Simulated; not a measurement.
In3Se: the effect of target pressure

The system is In3Se.

```
In Se
1.0
     4.80376    0.00000    0.00000
     0.00000    4.80376    0.00000
     0.00000    0.00000    4.80376
In Se
3 1
Direct
  0.50000 0.50000 0.00000
  0.50000 0.00000 0.50000
  0.00000 0.50000 0.50000
  0.00000 0.00000 0.00000
```

The cell comes from a database or a generator and needn't be the stable form of this composition.

Alike in all runs:

| Property | Result |
| --- | --- |
| Program | unnamed code |
| Task | relaxation of cell and atoms |
| Functional | PBEsol |
| Potentials or basis | built-in PAW |
| Cutoff | 420 eV (not typed: the program's choice for these potentials) |
| k mesh | 6 × 6 × 6 |
| Occupations | fermi-dirac, width 0.05 eV |
| Spin | no spin polarisation |

Each run relaxes the cell or the atoms first.

| target pressure | relaxed volume (Å³/atom) |
| --- | --- |
| 0 GPa | 25.48 |
| 2 GPa | ? |
| 5 GPa | 23.27 |
| 10 GPa | 21.81 |
| 20 GPa | 19.86 |
| 30 GPa | 18.55 |

Problem. What does the run with target pressure 2 GPa give?

Solution. Relaxed volume 24.45 Å³/atom.

Worked out: In Murnaghan's law V^(-B') rises as a straight line in P. The other rows fit best with B' = 4.1, V0 = 25.47 Å³/atom and B0 = 46 GPa, which gives 24.47 Å³/atom at 2 GPa, against the run's 24.45.

Caveats: the plane-wave basis is chosen anew once the cell has moved, so the energies of steps on either side of that aren't comparable; the PAW data sets come from PBE, with cores solved anew for the run's functional, which leaves a small shift of forces and pressure; the volume moved by over 15 % (some runs).

Run times: 6 timed runs behind this (PBEsol cell relaxation; inputs of 4 atoms) took 13 to 22 s of wall time each (median 16 s), on 2 threads of Arm Neoverse V1. Launch command: `dft run input.yaml --threads 2 --pin off --max-ram 5632MiB --backend cpu --events-out ev --progress --plain --runs-dir out`. The hosts were shared, so the times are rough. The program was a development build.
